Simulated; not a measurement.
# BaO: response to strain

BaO is deformed so: equal xx and yy strain of -2 %. What stress and forces result, by LAPW, PAW and all-electron datasets made for the crystal?

Program: an electronic-structure code. Level of theory: DFT LDA, scalar-relativistic. These are calculated values, not measurements.

## 1. Starting point

It takes space group Fm-3m (No. 225, cubic). Conventional cell: a = 5.500 Å, b = 5.500 Å, c = 5.500 Å, α = 90.00°, β = 90.00°, γ = 90.00°. Ba (site symmetry m-3m) is surrounded by 6 O at 2.75 Å. Around O (site symmetry m-3m) lie 6 Ba at 2.75 Å.

Coordinates:

```cif
data_structure
_symmetry_space_group_name_H-M 'P 1'
_symmetry_Int_Tables_number 1
_cell_length_a 3.8891
_cell_length_b 3.8891
_cell_length_c 3.8891
_cell_angle_alpha 60.000
_cell_angle_beta 60.000
_cell_angle_gamma 60.000
_cell_volume 41.59
loop_
_atom_site_label
_atom_site_type_symbol
_atom_site_fract_x
_atom_site_fract_y
_atom_site_fract_z
_atom_site_occupancy
Ba1 Ba 0.00000 0.00000 0.00000 1
O1 O 0.50000 0.50000 0.50000 1
```

Atoms are numbered in the order of the input: Ba1, O2.

## 2. After the deformation

Space group Fm-3m before, I4/mmm after.

## 3. Full-potential LAPW

The input, input.yaml:

```yaml
crystal:
  lattice:
    - [0.0, 2.695, 2.75]
    - [2.695, 0.0, 2.75]
    - [2.695, 2.695, 0.0]
  atoms:
    - { symbol: Ba, position: [0.0, 0.0, 0.0] }
    - { symbol: O, position: [0.5, 0.5, 0.5] }
kpoints:
  mp_grid: { grid: [9, 9, 9] }
  band_path:
    path:
      - [0.0, 0.0, 0.0]
      - [0.0, 0.5, 0.5]
      - [0.25, 0.75, 0.5]
      - [0.0, 0.5, 0.0]
      - [0.0, 0.0, 0.0]
      - [0.5, 0.5, 0.0]
      - [0.37005, 0.62995, 0.0]
      - [-0.37005, 0.37005, 0.0]
      - [0.0, 0.0, 0.0]
    npoints: 5
scf:
  occupations: { method: fermi_dirac, width: 0.02 }
hamiltonian:
  xc: lda
  pseudopotentials: { kind: all_electron, lapw: { basis_error: 0.001 } }
output:
  forces: true
  stress: true
  eigenvalues: true
```

Command:

```
$ dft run input.yaml --threads 1 --pin off --max-ram 3072MiB --backend cpu --events-out ev --progress --plain --runs-dir out
```

Output (excerpt; [...] marks lines left out):

```text
LAPW: plane waves up to 7.361 Å⁻¹, error target 1.0e-3 eV per atom; small_component_spin mean_spin; O in spheres of 1.265 Å, 6 of its electrons in bands, Dirac shells []; Ba in spheres of 1.430 Å, 28 of its electrons in bands, Dirac shells []
[...]
Pseudopotentials: kind: all_electron
Pseudopotential: Ba, LAPW, valence charge 28, Koelling and Harmon's equation, gaussian nucleus
Pseudopotential: O, LAPW, valence charge 6, Koelling and Harmon's equation, gaussian nucleus
Functional definition: SPW92
[...]
Crystal: 2 atoms, lattice volume = 39.947 Å³
Basis set: ecut = 206.44032663501457 eV, 275 PW (Γ), FFT grids on a1−a2, a2, a3, exchange–correlation at level 2
Bands: 21, of which v1, the nominal top of the filled ones, is band 17 counted from 1 (16 counted from 0)
Symmetry: 16 space group operations
Space group: I4/mmm (ITA 139), of the structure as read, at distance tolerance 3.4e-5 Å
k-points: 75 of 729
[...]
SCF iter   1: F=—  HF=-223243.987062 eV  |F-HF|=—  |Δ(HF+E_count)|=         —  Δρ=6.65e-2  dr2=3.03e0  ethr=8.91e-3  ⟨swp⟩=2.0  Hψ=10759  notcnv=0
[...]
the basis was enlarged: its passes take 104.7 KiB over the memory plan, 1 of 1 planned eigensolver slots
[...]
SCF iter   9: F=-223241.517921 eV  HF=-223241.517921 eV  |F-HF|=2.62e-9  |Δ(HF+E_count)|=   4.20e-8  Δρ=1.59e-6  dr2=1.72e-9  ethr=1.98e-10  ⟨swp⟩=3.0  Hψ=5236  notcnv=0
[...]
NSCF: frozen V_eff on 41 k-points
SCF converged after 9 iterations
Free energy (F): -223241.517921 eV
[...]
E sigma→0 (E₀):  -223241.517921 eV
Fermi energy:    12.862468 eV
[...]
--- Forces (eV/Å), atoms counted from 1 ---
  atom   1  Ba     0.00000000     0.00000000     0.00000000
  atom   2  O      0.00000000    -0.00000000    -0.00000000
[...]
--- Stress (GPa, compression-positive) ---
        1.120667       0.000000       0.000000
        0.000000       1.120667       0.000000
        0.000000       0.000000      -0.900454
  P = ⅓ Tr σ = 0.4470 GPa (4.470 kbar)
--- Band table (eV; the first three rows and the last of 75) ---
  k-point 0: bands = ["-222.3991", "-159.7890", "-159.7831", "-159.7831", "-68.9314", "-68.9314", "-68.9272", "-68.9219", "-68.9154", "-13.7781", "-2.9049", "1.9048", "1.9048", "1.9120", "11.2693", "11.3802", "11.3802", "15.6025", "16.5232", "16.6827", "16.6827"]
[...]
```

It took 15 s on 1 thread of Arm Neoverse V2, shared host; peak memory 0.33 GiB.

Read from it: pressure 0.45 GPa; gap 1.60 eV, direct at X.

## 4. PAW with frozen cores

The input, input.yaml:

```yaml
crystal:
  lattice:
    - [0.0, 2.695, 2.75]
    - [2.695, 0.0, 2.75]
    - [2.695, 2.695, 0.0]
  atoms:
    - { symbol: Ba, position: [0.0, 0.0, 0.0] }
    - { symbol: O, position: [0.5, 0.5, 0.5] }
kpoints:
  mp_grid: { grid: [9, 9, 9] }
scf:
  occupations: { method: fermi_dirac, width: 0.02 }
hamiltonian:
  xc: lda
  pseudopotentials: { kind: paw }
output:
  forces: true
  stress: true
  eigenvalues: true
  efg: { contact_densities: true }
  write_density: true
  write_potential: true
  elf: true
  volumetric_format: npy
```

Command:

```
$ dft run input.yaml --threads 1 --pin off --max-ram 3072MiB --backend cpu --events-out ev --progress --plain --runs-dir out
```

Output:

```text
Ba: output.efg is read without spin–orbit coupling, which moves field gradients at and beside such atoms by some per cent and up to a factor of two; PAW files take it under magnetization.noncollinear and magnetization.spin_orbit
Engine: dft
Pseudopotentials: kind: paw
Pseudopotential: Ba, paw, valence charge 10, recommended cutoff 420 eV (normal)
Pseudopotential: O, paw, valence charge 6, recommended cutoff 420 eV (normal)
[... 1 set-up line as earlier in the session ...]
  exchange = slater_x
  correlation = pw_c
Crystal: 2 atoms, lattice volume = 39.947 Å³
Basis set: ecut = 420 eV, 773 PW (Γ)
Bands: 12, of which v1, the nominal top of the filled ones, is band 8 counted from 1 (7 counted from 0)
[... 2 set-up lines as earlier in the session ...]
k-points: 75 of 729
Non-local potential: Ba, projectors of the file, l = 0: 3, l = 1: 2, l = 2: 2, l = 3: 2
Non-local potential: O, projectors of the file, l = 0: 2, l = 1: 2, l = 2: 1
PAW form: soft (Blöchl's): semilocal exchange-correlation on the pseudo side does not see the compensation charge
PAW frozen core: Ba, regenerated for the run's functional, and the local potential with it (the file was generated under x = pbe(κ = 0.804, μ = 0.2195149727645171), c = pbe(β = 0.06672455060314922))
PAW frozen core: O, regenerated for the run's functional, and the local potential with it (the file was generated under x = pbe(κ = 0.804, μ = 0.2195149727645171), c = pbe(β = 0.06672455060314922))
PAW one-centre angular grid: Ba, 194 points (default); XC on 64 Gauss nodes
PAW one-centre angular grid: O, 110 points (default); XC on 64 Gauss nodes
Initial density: superposition of atomic densities (neutral atoms: chi_scale 0, normalization atom), corrected by the library's trained network
Initial wavefunctions: pseudopotential atomic-orbital guess
Functional: x = slater, c = lda
SCF iter   1: F=—  HF=-6337.618124 eV  |F-HF|=—  |Δ(HF+E_count)|=         —  Δρ=1.44e-2  dr2=8.95e-2  ethr=1.77e-3  ⟨swp⟩=8.9  Hψ=7780  notcnv=0
preconditioner: auto → none  [insulator: Δε(μ)=1.445 eV  Ē_g=13.234 eV  σ=0.020 eV  W_gap=1.00  n_scr=14 (ndim 8)  ℏωp=22.0 eV  f_vac=0.000  D(μ)=0.00/eV (n_scr^D=0)  ε∞_Penn≈3.8]
SCF iter   2: F=—  HF=-6337.598737 eV  |F-HF|=—  |Δ(HF+E_count)|=   1.94e-2  Δρ=2.85e-3  dr2=3.48e-3  ethr=5.59e-4  ⟨swp⟩=2.6  Hψ=1956  notcnv=0
SCF iter   3: F=—  HF=-6337.598056 eV  |F-HF|=—  |Δ(HF+E_count)|=   6.81e-4  Δρ=8.09e-4  dr2=1.08e-4  ethr=2.18e-5  ⟨swp⟩=2.1  Hψ=1380  notcnv=0
SCF iter   4: F=—  HF=-6337.598027 eV  |F-HF|=—  |Δ(HF+E_count)|=   2.95e-5  Δρ=1.28e-4  dr2=5.83e-6  ethr=6.77e-7  ⟨swp⟩=2.3  Hψ=1453  notcnv=0
SCF iter   5: F=—  HF=-6337.598026 eV  |F-HF|=—  |Δ(HF+E_count)|=   5.26e-7  Δρ=1.93e-5  dr2=1.40e-7  ethr=3.64e-8  ⟨swp⟩=2.0  Hψ=1159  notcnv=0
SCF iter   6: F=-6337.598026 eV  HF=-6337.598026 eV  |F-HF|=4.96e-9  |Δ(HF+E_count)|=   3.18e-8  Δρ=3.46e-6  dr2=5.39e-9  ethr=6.25e-10  ⟨swp⟩=8.7  Hψ=5953  notcnv=0
SCF 1 converged in 6 iterations: F = -6337.598026 eV  dr2 = 5.39e-9
SCF converged after 6 iterations
Free energy (F): -6337.598026 eV
Harris-Foulkes:  -6337.598026 eV  (|F-HF|=4.96e-9)
Internal energy: -6337.598026 eV  (E = F + TS)
E sigma→0 (E₀):  -6337.598026 eV
Fermi energy:    9.939699 eV
--- Per-component energies (eV) ---
  E_band       = -7.124675
  E_kinetic    = 345.397720
  E_local      = -537.720511  (includes V_loc(G=0)·N_el)
  E_nonlocal   = 110.239355
  E_hartree    = 191.018825
  E_xc         = -241.715732
  E_vxc        = -232.089146  (∫ρ·V_xc dr)
  E_paw        = -5204.501041  (= ΣΔE_a)
  E_vpaw       = -74.990835  (= ΣTr[D̂ρ^β])
  E_aug_tail   = 0.002443  (compensation charges beyond the density's cutoff)
  E_ewald      = -1000.698523
  E_core_change = 0.379437  (= ΣΔE_core)
  E_smearing   = -0.000000  (= −TS)
  E_closure    = -0.000000  (closes the sum)
  Σ components = -6337.598026   (vs F -6337.598026, Δ=0.00e0)
--- Forces (eV/Å), atoms counted from 1 ---
  atom   1  Ba     0.00000000     0.00000000     0.00000000
  atom   2  O      0.00000000     0.00000000     0.00000000
  max |Σ_I F_I| component: 2.60e-29 eV/Å
--- Stress (GPa, compression-positive) ---
        1.099305       0.000000       0.000000
        0.000000       1.099305       0.000000
        0.000000       0.000000      -0.916062
  P = ⅓ Tr σ = 0.4275 GPa (4.275 kbar)
--- PAW observables at the nuclei: V_zz in 10²¹ V/m², potentials from the cell's mean, atoms counted from 1 ---
  atom   1  Ba V_zz =    +3.246734   η = 0.0000   by run symmetry: allowed
            electrostatic potential = -9627.375039 V   contact ρ = 2057500.317963 e/Å³
  atom   2  O  V_zz =    +0.803733   η = 0.0000   by run symmetry: allowed
            electrostatic potential = -628.072536 V   contact ρ = 2125.992839 e/Å³
--- Band table (eV; the first three rows and the last of 75) ---
  k-point 0: bands = ["-16.7008", "-5.8287", "-1.0177", "-1.0177", "-1.0108", "8.3466", "8.4578", "8.4578", "12.6784", "13.6014", "13.7607", "13.7607"]
  k-point 1: bands = ["-16.6630", "-5.9409", "-1.0458", "-1.0318", "-1.0301", "8.1255", "8.2468", "8.2900", "13.2075", "13.4869", "13.8900", "13.9796"]
  k-point 2: bands = ["-16.5649", "-6.2245", "-1.1261", "-1.0710", "-1.0606", "7.5883", "7.8701", "7.9062", "13.2697", "14.5242", "14.5923", "14.5975"]
  k-point 74: bands = ["-16.2836", "-6.1428", "-2.7872", "-1.6667", "-1.6621", "8.5436", "8.6038", "8.9470", "11.1226", "15.5981", "16.8880", "18.3220"]
```

It took 4.3 s on 1 thread of Arm Neoverse V2, shared host; peak memory 0.38 GiB.

This run gives: pressure 0.43 GPa; gap on the k mesh 1.69 eV (an odd mesh misses the zone boundary); Vzz Ba1 3.25 (η = 0.00), O2 0.80 (η = 0.00) (10²¹ V/m²).

The fields are shown in the conventional cell of this run's space group, carried over from its grid by interpolation.

Density in a lattice plane of the grid's cell (edges 3.81 and 5.50 Å, at 0.000 of the third edge), which holds Ba and O.

Ten even steps from '0' (0.02 e/Å³) to '9' (7.59 e/Å³):
```
0111100000001111
1111000000000111
1110000000000011
0000000000000000
0000000000000000
0000000000000000
0000000000000000
3210000000000012
7631000000000136
9841000000000148
7631000000000136
3210000000000012
0000000000000000
0000000000000000
0000000000000000
0000000000000000
1110000000000011
1111000000000111
0111100000001111
0011100000001110
```
Columns run along the first of these edges and rows up along the second, over one cell in 16 and 20 even steps from the bottom left corner. Atoms in the plane (fractional): Ba at (0.00, 0.00), O at (0.00, 0.50).

ELF in the same plane.

Ten even steps from '0' (0.01) to '9' (0.87):
```
0269962000269962
6799951000159997
9998630000036899
7664200000002466
1110000000000011
3322100000001223
8776420000024677
9998631000136899
6799731000137997
2589741000147985
6799731000137997
9998631000136899
8776420000024677
3322100000001223
1110000000000011
7664200000002466
9998630000036899
6799951000159997
0269962000269962
0049972000279940
```
Columns run along the first of these edges and rows up along the second, over one cell in 16 and 20 even steps from the bottom left corner. Atoms in the plane (fractional): Ba at (0.00, 0.00), O at (0.00, 0.50).

Both are smooth fields of the valence electrons: close to the nuclei they are not physical.

Maxima of ELF outside the ion cores: 0.83 in the shell around O, 0.6 Å from O.

## 5. All-electron PAW on datasets made for the crystal

input.yaml, as its differences from that of step 4:

```diff
@@ -14,3 +14,3 @@
   xc: lda
-  pseudopotentials: { kind: paw }
+  pseudopotentials: { kind: all_electron, datasets: crystal }
 output:
@@ -20,5 +20 @@
   efg: { contact_densities: true }
-  write_density: true
-  write_potential: true
-  elf: true
-  volumetric_format: npy
```

Command:

```
$ dft run input.yaml --threads 1 --pin off --max-ram 3072MiB --backend cpu --events-out ev --progress --plain --runs-dir out
```

Output (excerpt; [...] marks lines left out):

```text
[...]
Ba: output.efg is read without spin–orbit coupling, which moves field gradients at and beside such atoms by some per cent and up to a factor of two; PAW files take it under magnetization.noncollinear and magnetization.spin_orbit
[...]
[... 1 set-up line as earlier in the session ...]
Pseudopotential: Ba, paw, valence charge 10, recommended cutoff 320 eV (normal), Koelling and Harmon's equation, gaussian nucleus
Pseudopotential: O, paw, valence charge 6, recommended cutoff 320 eV (normal), Koelling and Harmon's equation, gaussian nucleus
[... 1 set-up line as earlier in the session ...]
[...]
Crystal: 2 atoms, lattice volume = 39.947 Å³
Basis set: ecut = 320 eV, 533 PW (Γ)
Bands: 12, of which v1, the nominal top of the filled ones, is band 8 counted from 1 (7 counted from 0)
[... 2 set-up lines as earlier in the session ...]
[...]
--- Forces (eV/Å), atoms counted from 1 ---
  atom   1  Ba    -0.00000000     0.00000000    -0.00000000
  atom   2  O      0.00000000     0.00000000     0.00000000
[...]
--- Stress (GPa, compression-positive) ---
        1.116987       0.000000       0.000000
        0.000000       1.116987       0.000000
        0.000000       0.000000      -0.903572
  P = ⅓ Tr σ = 0.4435 GPa (4.435 kbar)
--- PAW observables at the nuclei: V_zz in 10²¹ V/m², potentials from the cell's mean, atoms counted from 1 ---
  atom   1  Ba V_zz =    +3.294195   η = 0.0000   by run symmetry: allowed
            electrostatic potential = -9622.321428 V   contact ρ = 2057085.819040 e/Å³
  atom   2  O  V_zz =    +0.797999   η = 0.0000   by run symmetry: allowed
            electrostatic potential = -626.068841 V   contact ρ = 2126.511063 e/Å³
--- Band table (eV; the first three rows and the last of 75) ---
  k-point 0: bands = ["-13.7781", "-2.9051", "1.9047", "1.9047", "1.9120", "11.2691", "11.3800", "11.3800", "15.6025", "16.5232"]
[...]
```

Wall time 8.9 s (1 thread of Arm Neoverse V2, shared host); peak memory 0.5 GiB.

In short: pressure 0.44 GPa; gap on the k mesh 1.69 eV (an odd mesh misses the zone boundary); Vzz Ba1 3.29 (η = 0.00), O2 0.80 (η = 0.00) (10²¹ V/m²).

## 6. Stress and forces compared

Stress (GPa, compression positive):

| method | xx | yy | zz | yz | xz | xy |
| --- | --- | --- | --- | --- | --- | --- |
| LAPW | 1.12 | 1.12 | -0.90 | 0.00 | 0.00 | 0.00 |
| PAW | 1.10 | 1.10 | -0.92 | 0.00 | 0.00 | 0.00 |
| crystal datasets | 1.12 | 1.12 | -0.90 | 0.00 | 0.00 | 0.00 |

| method | pressure (GPa) | gap on the k mesh (eV) | Vzz Ba1 (10²¹ V/m²) | Vzz O2 (10²¹ V/m²) | SCF cycles, all passes |
| --- | --- | --- | --- | --- | --- |
| LAPW | 0.45 | 1.69 | – | – | 9 |
| PAW | 0.43 | 1.69 | 3.25 | 0.80 | 6 |
| crystal datasets | 0.44 | 1.69 | 3.29 | 0.80 | 10 |

## 7. Results

| quantity | value |
| --- | --- |
| pressure | LAPW 0.45, PAW 0.43, crystal datasets 0.44 GPa |
| largest shear or deviatoric stress (LAPW) | 1.35 GPa |

**Reading.** The largest part of the stress beyond the pressure is 1.35 GPa in size, in the zz component; the atoms are carried along and not relaxed. No run of the undeformed cell stands beside it, so the pressure holds what the given cell had before the change. PAW: stress within 0.02 GPa of LAPW. Crystal datasets: stress within 0.01 GPa of LAPW. Spin-orbit coupling is left out, though the cell holds Ba; in elements this heavy it can shift bands and gaps by tenths of an eV.

The gaps are Kohn-Sham values of a semilocal functional, not quasiparticle or optical gaps. Such gaps usually fall short of the measured ones.
